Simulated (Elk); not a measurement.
KCl under changes of volume

One of the cells (28.294 Å³/atom); the others are scaled copies at fixed shape and fractional positions:

```
CELL_PARAMETERS angstrom
3.83920 0.00000 0.00000
0.00000 3.83920 0.00000
0.00000 0.00000 3.83920
ATOMIC_POSITIONS crystal
K 0.00000 0.00000 0.00000
Cl 0.50000 0.50000 0.50000
```

Measurements of this composition are mostly on another form, of space group No. 225.

```yaml
Program: Elk 11.2.3 (patched build)
Functional: PBEsol
Potentials_or_basis: APW+lo converged
rgkmax: 10
k_mesh: 7 × 7 × 7
Occupations: fermi-dirac, width 0.05 eV
Spin: no spin polarisation
```

```csv
volume (Å³/atom),energy over the lowest point (meV/atom),gap on the mesh (eV)
26.596,0.00,4.90
27.162,2.08,4.81
27.728,5.47,4.73
28.294,10.04,4.65
28.860,15.61,4.57
29.426,22.09,4.50
29.991,?,?
```

Problem. What does the run at 29.991 Å³/atom give?

Solution. Energy over the lowest point 29.35 meV/atom; gap on the mesh 4.43 eV.

Worked out: A Birch-Murnaghan fit of order 3 (a polynomial in V^(-2/3)) to the other rows has its minimum at 26.11 Å³/atom, just outside them, with B0 = V·E''(V) = 22 GPa and B' = 4.9. It gives 29.34 meV/atom at 29.991 Å³/atom, against the run's 29.35. 

Energies are extrapolated to zero smearing.

Caveats: an odd mesh through Γ misses points on the zone boundary, where band edges often lie.

Time and hardware: 7 timed runs behind this (PBEsol equation of state; inputs of 2 atoms) needed 44 to 52 s of wall time each (median 47 s), on 2 to 4 threads of Arm Neoverse V1 or Intel Xeon at 2.5 GHz (Skylake/Cascade Lake). Launch command of the longest: `OMP_NUM_THREADS=4 elk`. The hosts were shared with other jobs.
